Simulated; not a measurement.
# C2H4BN: one molecule under many settings

Aim: run C2H4BN under a spread of inputs, and see what each costs and gives.

Program: an electronic-structure code, Gaussian basis. Level of theory: the settings change from run to run. These are calculated values, not measurements.

**1. The molecule**

The structure was relaxed beforehand with PBE0-D4 in a triple-zeta def2 set.

SMILES `CC1=NB1`, 8 atoms, charge 0, spin multiplicity 1.

Atoms are counted from 1 here; the program's logs count them from 0.

Bond lengths: C1–C2 1.470 Å, C1–H5 1.093 Å, C1–H6 1.091 Å, C1–H7 1.093 Å, C2–N3 1.306 Å, C2–B4 1.445 Å, N3–B4 1.426 Å, B4–H8 1.181 Å. Angles: C2–C1–H5 109.5°, C2–C1–H6 111.4°, C2–C1–H7 109.7°, H5–C1–H6 109.8°, H5–C1–H7 106.5°, H6–C1–H7 109.9°, C1–C2–N3 132.3°, C1–C2–B4 165.5°, N3–C2–B4 62.2°, C2–N3–B4 63.7°, C2–B4–N3 54.1°, C2–B4–H8 161.7°, N3–B4–H8 144.2°.

Geometry (Å):

```csv
atom,x (Å),y (Å),z (Å)
C1,0.2614,1.1311,-0.1829
C2,-0.1040,-0.2676,0.0808
N3,-1.0441,-0.8088,0.8085
B4,-0.1825,-1.7101,0.1173
H5,0.1949,1.3286,-1.2558
H6,-0.3858,1.8219,0.3604
H7,1.3038,1.2982,0.0988
H8,0.0484,-2.8505,-0.0829
```

**2. PBE/STO-3G**

Set apart from the defaults: charge -1, multiplicity 2, D3(BJ) dispersion, the search for lower states set to off.

in.yaml reads:

```yaml
crystal:
  periodic: [false, false, false]
  atoms:
    - {symbol: C, position_ang: [0.261400, 1.131090, -0.182919]}
    - {symbol: C, position_ang: [-0.104032, -0.267639, 0.080841]}
    - {symbol: N, position_ang: [-1.044094, -0.808789, 0.808474]}
    - {symbol: B, position_ang: [-0.182518, -1.710073, 0.117347]}
    - {symbol: H, position_ang: [0.194892, 1.328612, -1.255844]}
    - {symbol: H, position_ang: [-0.385799, 1.821945, 0.360410]}
    - {symbol: H, position_ang: [1.303848, 1.298228, 0.098831]}
    - {symbol: H, position_ang: [0.048403, -2.850471, -0.082941]}
basis:
  gaussian: {orbitals: STO-3G}
total_charge: -1
magnetization: {spin_polarized: true, initial_magnetization: 1}
hamiltonian: {xc: {name: PBE}, dispersion: d3bj}
scf: {lower_state_search: off}
output: {forces: true}
```

Started as:

```console
$ dft run in.yaml --threads 2 --pin off --events-out ev --progress --plain --max-ram 4352MiB
```

Log, cut to the lines that bear on the results:

```text
Functional definition: PBE
  name "PBE"
  cite "Perdew, Burke & Ernzerhof, Phys. Rev. Lett. 77, 3865 (1996) doi:10.1103/PhysRevLett.77.3865"
  parent pbe
[...]
332 factors; integrals over basis functions are off by at most 3.7e-5 eV
[...]
mean field -4238.99581310 eV, -155.7802228370 hartree, gradient 9.2e-6 eV, S^2 0.763152; 0 other end points of the search recorded, 0 dependent functions left out
[...]
reference -4238.99583111 eV, -155.7802234989 hartree; 15, 14 occupied and 9, 10 virtual orbitals, 332 factors
Total energy: -4239.12125704 eV, -155.7848328167 hartree
Atom 0 at     0.261400     1.131090    -0.182919 Å, force    -0.009660    -1.343704    -0.031281 eV/Å
Atom 1 at    -0.104032    -0.267639     0.080841 Å, force     8.112265     2.483228    -6.274173 eV/Å
Atom 2 at    -1.044094    -0.808789     0.808474 Å, force    -9.989456    -4.676334     7.746921 eV/Å
Atom 3 at    -0.182518    -1.710073     0.117347 Å, force     0.953576     0.596280    -0.734513 eV/Å
Atom 4 at     0.194892     1.328612    -1.255844 Å, force     0.093276     1.017835    -1.151595 eV/Å
Atom 5 at    -0.385799     1.821945     0.360410 Å, force    -0.304766     0.685926     0.266742 eV/Å
Atom 6 at     1.303848     1.298228     0.098831 Å, force     1.153171     0.954698     0.166943 eV/Å
Atom 7 at     0.048403    -2.850471    -0.082941 Å, force    -0.008407     0.282069     0.010957 eV/Å
Dipole moment:     0.290074     0.543666    -0.218179 e Å
Checks for a lower state left out: stability, starts, cluster_reference, orbital_swaps, neighbouring_geometries, increment
```

Run time: 0.45 s. Hardware: 2 threads of AMD EPYC 7B13, shared host.

Largest force 13.479 eV/Å, ⟨S²⟩ 0.763.

**3. PBE-QIDH/def2-TZVPD**

Set apart from the defaults: charge +1, multiplicity 2, coordinates scaled by 1.12, the search for lower states set to off.

in.yaml reads:

```yaml
crystal:
  periodic: [false, false, false]
  atoms:
    - {symbol: C, position_ang: [0.292768, 1.266821, -0.204869]}
    - {symbol: C, position_ang: [-0.116516, -0.299756, 0.090542]}
    - {symbol: N, position_ang: [-1.169385, -0.905844, 0.905491]}
    - {symbol: B, position_ang: [-0.204420, -1.915282, 0.131429]}
    - {symbol: H, position_ang: [0.218279, 1.488045, -1.406545]}
    - {symbol: H, position_ang: [-0.432095, 2.040578, 0.403660]}
    - {symbol: H, position_ang: [1.460309, 1.454015, 0.110691]}
    - {symbol: H, position_ang: [0.054211, -3.192528, -0.092894]}
basis:
  gaussian: {orbitals: def2-TZVPD}
total_charge: 1
magnetization: {spin_polarized: true, initial_magnetization: 1}
hamiltonian: {xc: {name: PBE-QIDH}}
scf: {lower_state_search: off}
```

The command is unchanged.

Log, cut to the lines that bear on the results:

```text
Functional definition: PBE-QIDH
  name "PBE-QIDH"
  cite "Brémond, Sancho-García, Pérez-Jiménez & Adamo, J. Chem. Phys. 141, 031101 (2014) doi:10.1063/1.4890314"
  cite "Perdew, Burke & Ernzerhof, Phys. Rev. Lett. 77, 3865 (1996) doi:10.1103/PhysRevLett.77.3865"
[...]
1247 factors; integrals over basis functions are off by at most 8.8e-4 eV
[...]
mean field -4281.36487722 eV, -157.3372572243 hartree, gradient 5.1e-6 eV, S^2 0.807240; 0 other end points of the search recorded, 0 dependent functions left out
4 core orbitals not correlated: weight in the atoms' cores, before any rotation towards them, 1.000 or more for the frozen orbitals, at most 0.000 for the correlated occupied ones
reference -4281.36488946 eV, -157.3372576742 hartree; 10, 9 occupied and 170, 171 virtual orbitals, 1247 factors
second order -18.42180125 eV of doubles, -0.00000000 eV of singles
Total energy: -4287.50548987 eV, -157.5629205773 hartree
Checks for a lower state left out: stability, starts, cluster_reference, orbital_swaps, neighbouring_geometries, increment
```

Run time: 5.5 s. Hardware: 2 threads of AMD EPYC 7B13, shared host; peak memory 0.45 GiB.

⟨S²⟩ 0.807.

**4. B97/cc-pVTZ-DK**

This run has unrestricted orbitals, density fitting with cc-pVTZ-jkfit.

in.yaml reads:

```yaml
crystal:
  periodic: [false, false, false]
  atoms:
    - {symbol: C, position_ang: [0.261400, 1.131090, -0.182919]}
    - {symbol: C, position_ang: [-0.104032, -0.267639, 0.080841]}
    - {symbol: N, position_ang: [-1.044094, -0.808789, 0.808474]}
    - {symbol: B, position_ang: [-0.182518, -1.710073, 0.117347]}
    - {symbol: H, position_ang: [0.194892, 1.328612, -1.255844]}
    - {symbol: H, position_ang: [-0.385799, 1.821945, 0.360410]}
    - {symbol: H, position_ang: [1.303848, 1.298228, 0.098831]}
    - {symbol: H, position_ang: [0.048403, -2.850471, -0.082941]}
basis:
  gaussian: {orbitals: cc-pVTZ-DK, fitting: {mean_field: cc-pVTZ-jkfit}}
magnetization: {spin_polarized: true, initial_magnetization: 0}
hamiltonian: {xc: {name: B97}}
output: {forces: true}
```

Launched as before.

Log, cut to the lines that bear on the results:

```text
Functional definition: B97
  name "B97"
  cite "Becke, J. Chem. Phys. 107, 8554 (1997) doi:10.1063/1.475007"
[...]
      + integral(e_c_pw_opposite_spin*poly(b97_u_opposite, cos0, cos1, cos2))
436 factors; integrals over basis functions are off by at most 7.1e-1 eV
[...]
mean field -4306.16437542 eV, -158.2486219737 hartree, gradient 1.2e-5 eV, S^2 0.000000; 0 other end points of the search recorded, 0 dependent functions left out
[...]
reference -4306.16439921 eV, -158.2486228480 hartree; 14, 14 occupied and 162, 162 virtual orbitals, 436 factors
Total energy: -4306.16439921 eV, -158.2486228480 hartree
Relativity: scalar
Atom 0 at     0.261400     1.131090    -0.182919 Å, force     0.058785     0.253640    -0.044137 eV/Å
Atom 1 at    -0.104032    -0.267639     0.080841 Å, force     0.210570     0.129192    -0.163140 eV/Å
Atom 2 at    -1.044094    -0.808789     0.808474 Å, force    -0.403629    -0.004945     0.317980 eV/Å
Atom 3 at    -0.182518    -1.710073     0.117347 Å, force     0.120326    -0.509832    -0.103123 eV/Å
Atom 4 at     0.194892     1.328612    -1.255844 Å, force    -0.000522     0.019569    -0.029858 eV/Å
Atom 5 at    -0.385799     1.821945     0.360410 Å, force    -0.009048     0.034903     0.008383 eV/Å
Atom 6 at     1.303848     1.298228     0.098831 Å, force     0.029270     0.018211     0.008727 eV/Å
Atom 7 at     0.048403    -2.850471    -0.082941 Å, force    -0.005753     0.059262     0.005168 eV/Å
Dipole moment:     0.324192     0.245028    -0.251626 e Å
```

Wall time 6 s (2 threads of AMD EPYC 7B13, shared host); peak memory 0.32 GiB.

Largest force 0.534 eV/Å, dipole 2.30 D, ⟨S²⟩ 0.000.

**5. PBEsol/aug-pcseg-2**

Set apart from the defaults: charge +1, multiplicity 2, atoms shaken by 0.15 Å, D3(BJ) with three-body dispersion.

in.yaml reads:

```yaml
crystal:
  periodic: [false, false, false]
  atoms:
    - {symbol: C, position_ang: [0.132226, 0.891755, -0.188638]}
    - {symbol: C, position_ang: [-0.033964, -0.482522, -0.005295]}
    - {symbol: N, position_ang: [-1.162600, -0.869454, 0.548982]}
    - {symbol: B, position_ang: [-0.102408, -1.622448, 0.213633]}
    - {symbol: H, position_ang: [-0.037239, 1.105992, -1.199318]}
    - {symbol: H, position_ang: [-0.445537, 1.980189, 0.324238]}
    - {symbol: H, position_ang: [1.583936, 1.502233, 0.219301]}
    - {symbol: H, position_ang: [0.168765, -2.805931, 0.007835]}
basis:
  gaussian: {orbitals: aug-pcseg-2}
total_charge: 1
magnetization: {spin_polarized: true, initial_magnetization: 1}
hamiltonian: {xc: {name: PBEsol}, dispersion: d3bjatm}
output: {forces: true}
```

Launched as before.

Log, cut to the lines that bear on the results:

```text
Functional definition: PBEsol
  name "PBEsol"
  cite "Perdew et al., Phys. Rev. Lett. 100, 136406 (2008) doi:10.1103/PhysRevLett.100.136406"
  cite "Perdew, Burke & Ernzerhof, Phys. Rev. Lett. 77, 3865 (1996) doi:10.1103/PhysRevLett.77.3865"
  parent pbesol
[...]
1028 factors; their error is unknown
[...]
mean field -4265.71942417 eV, -156.7622974298 hartree, gradient 7.6e-5 eV, S^2 0.756052; 2 other end points of the search recorded, 0 dependent functions left out
[...]
reference -4265.71947395 eV, -156.7622992591 hartree; 14, 13 occupied and 262, 263 virtual orbitals, 1028 factors
Total energy: -4265.77075634 eV, -156.7641838521 hartree
Atom 0 at     0.132226     0.891755    -0.188638 Å, force     1.981397     4.679680     2.380705 eV/Å
Atom 1 at    -0.033964    -0.482522    -0.005295 Å, force     3.104468    22.423922    -2.999353 eV/Å
Atom 2 at    -1.162600    -0.869454     0.548982 Å, force    -3.369590     0.073121     1.285758 eV/Å
Atom 3 at    -0.102408    -1.622448     0.213633 Å, force     0.203102   -23.245557     2.618154 eV/Å
Atom 4 at    -0.037239     1.105992    -1.199318 Å, force    -0.216770     0.534907    -2.323219 eV/Å
Atom 5 at    -0.445537     1.980189     0.324238 Å, force     1.349480    -3.221249    -0.612997 eV/Å
Atom 6 at     1.583936     1.502233     0.219301 Å, force    -2.947219    -1.547112    -0.777800 eV/Å
Atom 7 at     0.168765    -2.805931     0.007835 Å, force    -0.104867     0.302288     0.428751 eV/Å
Dipole moment:     0.566019     0.592008    -0.165096 e Å
```

Wall time 8 s (2 threads of AMD EPYC 7B13, shared host); peak memory 0.46 GiB.

Largest force 23.393 eV/Å, ⟨S²⟩ 0.756.

**6. B3LYP/def2-TZVPD**

This run has a grid of angular degree 47, a point charge of -1.00 e beside it.

in.yaml reads:

```yaml
crystal:
  periodic: [false, false, false]
  atoms:
    - {symbol: C, position_ang: [0.261400, 1.131090, -0.182919]}
    - {symbol: C, position_ang: [-0.104032, -0.267639, 0.080841]}
    - {symbol: N, position_ang: [-1.044094, -0.808789, 0.808474]}
    - {symbol: B, position_ang: [-0.182518, -1.710073, 0.117347]}
    - {symbol: H, position_ang: [0.194892, 1.328612, -1.255844]}
    - {symbol: H, position_ang: [-0.385799, 1.821945, 0.360410]}
    - {symbol: H, position_ang: [1.303848, 1.298228, 0.098831]}
    - {symbol: H, position_ang: [0.048403, -2.850471, -0.082941]}
basis:
  gaussian: {orbitals: def2-TZVPD, final_grid: {core_spheres: 20, valence_spheres: 16, degree: 47}, point_charges: [{charge: -1.00, position_ang: [5.118, -0.759, -0.199]}]}
hamiltonian: {xc: {name: B3LYP}}
```

Launched as before.

Log, cut to the lines that bear on the results:

```text
Functional definition: B3LYP
  name "B3LYP"
  cite "Stephens, Devlin, Chabalowski & Frisch, J. Phys. Chem. 98, 11623 (1994) doi:10.1021/j100096a001"
  cite "Becke, Phys. Rev. A 38, 3098 (1988) doi:10.1103/PhysRevA.38.3098"
  cite "Lee, Yang & Parr, Phys. Rev. B 37, 785 (1988) doi:10.1103/PhysRevB.37.785"
  cite "Vosko, Wilk & Nusair, Can. J. Phys. 58, 1200 (1980) doi:10.1139/p80-159"
[...]
896 factors; their error is unknown
[...]
mean field -4306.25407727 eV, -158.2519184557 hartree, gradient 6.2e-5 eV, S^2 0.000000; 0 other end points of the search recorded, 0 dependent functions left out
reference -4306.25433933 eV, -158.2519280864 hartree; 14, 14 occupied and 170, 170 virtual orbitals, 896 factors
Total energy: -4306.25433933 eV, -158.2519280864 hartree
```

Run time: 3.5 s. Hardware: 2 threads of AMD EPYC 7B13, shared host; peak memory 0.36 GiB.

**7. B3LYP/def2-SVP**

This run has atoms shaken by 0.08 Å.

in.yaml reads:

```yaml
crystal:
  periodic: [false, false, false]
  atoms:
    - {symbol: C, position_ang: [0.470304, 1.104225, -0.064384]}
    - {symbol: C, position_ang: [-0.111797, -0.321802, 0.153362]}
    - {symbol: N, position_ang: [-0.999510, -0.745603, 0.779783]}
    - {symbol: B, position_ang: [-0.109959, -1.735757, 0.008371]}
    - {symbol: H, position_ang: [0.121514, 1.367606, -1.201550]}
    - {symbol: H, position_ang: [-0.265602, 1.749060, 0.215265]}
    - {symbol: H, position_ang: [1.353725, 1.266212, 0.114765]}
    - {symbol: H, position_ang: [0.032865, -2.758812, -0.179657]}
basis:
  gaussian: {orbitals: def2-SVP}
hamiltonian: {xc: {name: B3LYP}}
```

Launched as before.

Log:

```text
Functional definition: B3LYP
  name "B3LYP"
  cite "Stephens, Devlin, Chabalowski & Frisch, J. Phys. Chem. 98, 11623 (1994) doi:10.1021/j100096a001"
  cite "Becke, Phys. Rev. A 38, 3098 (1988) doi:10.1103/PhysRevA.38.3098"
  cite "Lee, Yang & Parr, Phys. Rev. B 37, 785 (1988) doi:10.1103/PhysRevB.37.785"
  cite "Vosko, Wilk & Nusair, Can. J. Phys. 58, 1200 (1980) doi:10.1139/p80-159"
  parameter a0 = 0.2
  parameter ax = 0.72
  parameter ac = 0.81
  exchange = (1 - a0 - ax)*slater_x + ax*b88_x + a0*exact_x
  correlation = (1 - ac)*vwn_rpa_c + ac*lyp_c
874 factors; their error is unknown
mean field evaluation 1: about -4291.6458 eV, gradient 5.2e1 eV
mean field evaluation 2: about -4285.5532 eV, gradient 7.1e1 eV
mean field evaluation 4: about -4298.3675 eV, gradient 4.5e0 eV
mean field evaluation 8: about -4298.3941 eV, gradient 2.6e-1 eV
mean field -4298.39426298 eV, -157.9630756082 hartree, gradient 4.8e-5 eV, S^2 0.000000; 0 other end points of the search recorded, 0 dependent functions left out
reference -4298.39447929 eV, -157.9630835575 hartree; 14, 14 occupied and 62, 62 virtual orbitals, 874 factors
Total energy: -4298.39447929 eV, -157.9630835575 hartree
```

Run time: 0.6 s. Hardware: 2 threads of AMD EPYC 7B13, shared host.

**8. CCSD/ANO-RCC-VTZP**

This run has coordinates scaled by 0.92, the search for lower states set to full.

in.yaml reads:

```yaml
crystal:
  periodic: [false, false, false]
  atoms:
    - {symbol: C, position_ang: [0.240488, 1.040603, -0.168286]}
    - {symbol: C, position_ang: [-0.095710, -0.246228, 0.074374]}
    - {symbol: N, position_ang: [-0.960566, -0.744086, 0.743796]}
    - {symbol: B, position_ang: [-0.167917, -1.573268, 0.107960]}
    - {symbol: H, position_ang: [0.179301, 1.222323, -1.155377]}
    - {symbol: H, position_ang: [-0.354935, 1.676189, 0.331578]}
    - {symbol: H, position_ang: [1.199540, 1.194369, 0.090924]}
    - {symbol: H, position_ang: [0.044530, -2.622434, -0.076305]}
basis:
  gaussian: {orbitals: ANO-RCC-VTZP}
hamiltonian: {xc: {name: HF}}
correlation: {method: ccsd}
scf: {lower_state_search: full}
```

The command is unchanged.

Log, cut to the lines that bear on the results:

```text
Functional definition: HF
  name "HF"
  cite "Fock, Z. Phys. 61, 126 (1930) doi:10.1007/BF01340294"
  parent pbe
[...]
1018 factors; integrals over basis functions are off by at most 1.0e-3 eV
[...]
mean field -4278.64929736 eV, -157.2374615052 hartree, gradient 2.5e-6 eV, S^2 0.000000; 0 other end points of the search recorded, 0 dependent functions left out
4 core orbitals not correlated: weight in the atoms' cores, before any rotation towards them, 1.000 or more for the frozen orbitals, at most 0.000 for the correlated occupied ones
reference -4278.64929736 eV, -157.2374615052 hartree; 10, 10 occupied and 162, 162 virtual orbitals, 1018 factors
second order -16.33591405 eV of doubles, -0.00000000 eV of singles
cycle   1  -16.60726174 eV  change   -2.7e-1 eV  update   7.6e-2
[...]
cycle   9  -17.04273819 eV  change   -4.5e-6 eV  update   9.8e-6
Total energy: -4295.69203555 eV, -157.8637705818 hartree
Relativity: scalar
```

It took 14 s on 2 threads of AMD EPYC 7B13, shared host; peak memory 1.7 GiB.

T1 0.010.

**9. revPBE0/STO-3G**

Options: charge +1, multiplicity 2, D3(BJ) dispersion.

in.yaml reads:

```yaml
crystal:
  periodic: [false, false, false]
  atoms:
    - {symbol: C, position_ang: [0.261400, 1.131090, -0.182919]}
    - {symbol: C, position_ang: [-0.104032, -0.267639, 0.080841]}
    - {symbol: N, position_ang: [-1.044094, -0.808789, 0.808474]}
    - {symbol: B, position_ang: [-0.182518, -1.710073, 0.117347]}
    - {symbol: H, position_ang: [0.194892, 1.328612, -1.255844]}
    - {symbol: H, position_ang: [-0.385799, 1.821945, 0.360410]}
    - {symbol: H, position_ang: [1.303848, 1.298228, 0.098831]}
    - {symbol: H, position_ang: [0.048403, -2.850471, -0.082941]}
basis:
  gaussian: {orbitals: STO-3G}
total_charge: 1
magnetization: {spin_polarized: true, initial_magnetization: 1}
hamiltonian: {xc: {name: revPBE0}, dispersion: d3bj}
output: {forces: true}
```

Launched as before.

Log, cut to the lines that bear on the results:

```text
Functional definition: revPBE0
  name "revPBE0"
  cite "Zhang & Yang, Phys. Rev. Lett. 80, 890 (1998) doi:10.1103/PhysRevLett.80.890"
  cite "Adamo & Barone, J. Chem. Phys. 110, 6158 (1999) doi:10.1063/1.478522"
  cite "Perdew, Burke & Ernzerhof, Phys. Rev. Lett. 77, 3865 (1996) doi:10.1103/PhysRevLett.77.3865"
[...]
329 factors; integrals over basis functions are off by at most 1.0e-4 eV
[...]
mean field -4240.81966232 eV, -155.8472480594 hartree, gradient 2.7e-5 eV, S^2 0.753840; 0 other end points of the search recorded, 0 dependent functions left out
[...]
reference -4240.81968183 eV, -155.8472487765 hartree; 14, 13 occupied and 10, 11 virtual orbitals, 329 factors
Total energy: -4241.10081704 eV, -155.8575803049 hartree
Atom 0 at     0.261400     1.131090    -0.182919 Å, force     0.981427     0.300183    -0.770226 eV/Å
Atom 1 at    -0.104032    -0.267639     0.080841 Å, force     0.391430     6.590106    -0.187410 eV/Å
Atom 2 at    -1.044094    -0.808789     0.808474 Å, force    -1.868087    -0.723769     1.451663 eV/Å
Atom 3 at    -0.182518    -1.710073     0.117347 Å, force     0.122480    -6.779437    -0.211706 eV/Å
Atom 4 at     0.194892     1.328612    -1.255844 Å, force    -0.052439     0.104973    -0.707939 eV/Å
Atom 5 at    -0.385799     1.821945     0.360410 Å, force    -0.509312     0.156345     0.424628 eV/Å
Atom 6 at     1.303848     1.298228     0.098831 Å, force     0.681541     0.087431     0.195535 eV/Å
Atom 7 at     0.048403    -2.850471    -0.082941 Å, force     0.252959     0.264169    -0.194545 eV/Å
Dipole moment:     0.136729    -0.124569    -0.111075 e Å
```

Run time: 0.65 s. Hardware: 2 threads of AMD EPYC 7B13, shared host.

Largest force 6.784 eV/Å, ⟨S²⟩ 0.754.

**10. BHLYP/cc-pVTZ**

This run has charge -1, multiplicity 2, a grid of angular degree 47, finite nuclei, D3(BJ) dispersion.

Edit in.yaml of step 9 so:

```diff
@@ -12,6 +12,6 @@
 basis:
-  gaussian: {orbitals: STO-3G}
-total_charge: 1
+  gaussian: {orbitals: cc-pVTZ, final_grid: {core_spheres: 20, valence_spheres: 16, degree: 47}, nuclear_model: gaussian}
+total_charge: -1
 magnetization: {spin_polarized: true, initial_magnetization: 1}
-hamiltonian: {xc: {name: revPBE0}, dispersion: d3bj}
+hamiltonian: {xc: {name: BHLYP}, dispersion: d3bj}
 output: {forces: true}
```

Same command.

Log, cut to the lines that bear on the results:

```text
Functional definition: BHLYP
  name "BHLYP"
  cite "Becke, J. Chem. Phys. 98, 1372 (1993) doi:10.1063/1.464304"
  cite "Becke, Phys. Rev. A 38, 3098 (1988) doi:10.1103/PhysRevA.38.3098"
  cite "Lee, Yang & Parr, Phys. Rev. B 37, 785 (1988) doi:10.1103/PhysRevB.37.785"
[...]
1075 factors; their error is unknown
[...]
mean field -4301.40938412 eV, -158.0738792664 hartree, gradient 1.2e-5 eV, S^2 0.762869; 4 other end points of the search recorded, 0 dependent functions left out
[...]
reference -4301.40955131 eV, -158.0738854106 hartree; 15, 14 occupied and 161, 162 virtual orbitals, 1075 factors
Total energy: -4301.57563642 eV, -158.0799889256 hartree
Atom 0 at     0.261400     1.131090    -0.182919 Å, force     0.286835    -0.359432    -0.263187 eV/Å
Atom 1 at    -0.104032    -0.267639     0.080841 Å, force     3.520149    -0.341696    -2.721568 eV/Å
Atom 2 at    -1.044094    -0.808789     0.808474 Å, force    -4.740685    -1.388667     3.675023 eV/Å
Atom 3 at    -0.182518    -1.710073     0.117347 Å, force     0.895361     1.453871    -0.669585 eV/Å
Atom 4 at     0.194892     1.328612    -1.255844 Å, force    -0.004441     0.406795     0.056290 eV/Å
Atom 5 at    -0.385799     1.821945     0.360410 Å, force     0.084863    -0.027669    -0.060948 eV/Å
Atom 6 at     1.303848     1.298228     0.098831 Å, force    -0.058989     0.382978     0.000157 eV/Å
Atom 7 at     0.048403    -2.850471    -0.082941 Å, force     0.016907    -0.126180    -0.016182 eV/Å
Dipole moment:     0.334709     0.545317    -0.254394 e Å
```

Run time: 14 s. Hardware: 2 threads of AMD EPYC 7B13, shared host; peak memory 0.58 GiB.

Largest force 6.157 eV/Å, ⟨S²⟩ 0.763.

**11. All runs side by side**

```csv
level,charge,multiplicity,geometry,functions,energy (eV),time
PBE/STO-3G,-1,2,relaxed,24,-4239.121,0.45 s
PBE-QIDH/def2-TZVPD,1,2,scaled,184,-4287.505,5.5 s
B97/cc-pVTZ-DK,0,1,relaxed,176,-4306.164,6 s
PBEsol/aug-pcseg-2,1,2,shaken,276,-4265.771,8 s
B3LYP/def2-TZVPD,0,1,"relaxed, point charge",184,-4306.254,3.5 s
B3LYP/def2-SVP,0,1,shaken,76,-4298.394,0.6 s
CCSD/ANO-RCC-VTZP,0,1,scaled,176,-4295.692,14 s
revPBE0/STO-3G,1,2,relaxed,24,-4241.101,0.65 s
BHLYP/cc-pVTZ,-1,2,relaxed,176,-4301.576,14 s
```

**12. What came out**

| quantity | value |
| --- | --- |
| runs | 9 |
| quickest | PBE/STO-3G, 0.45 s |
| slowest | CCSD/ANO-RCC-VTZP, 14 s |

What this shows: The runs differ in state or geometry as well as level, so their energies can't be set against each other. Run time spans a factor of 31, from PBE/STO-3G to CCSD/ANO-RCC-VTZP. The jobs differ in tasks and options as well as level. At the PBE0-D4/def2-TZVP geometry and in the same state, runs without warnings or point charges leave forces up to 0.53 eV/Å (B97/cc-pVTZ-DK).
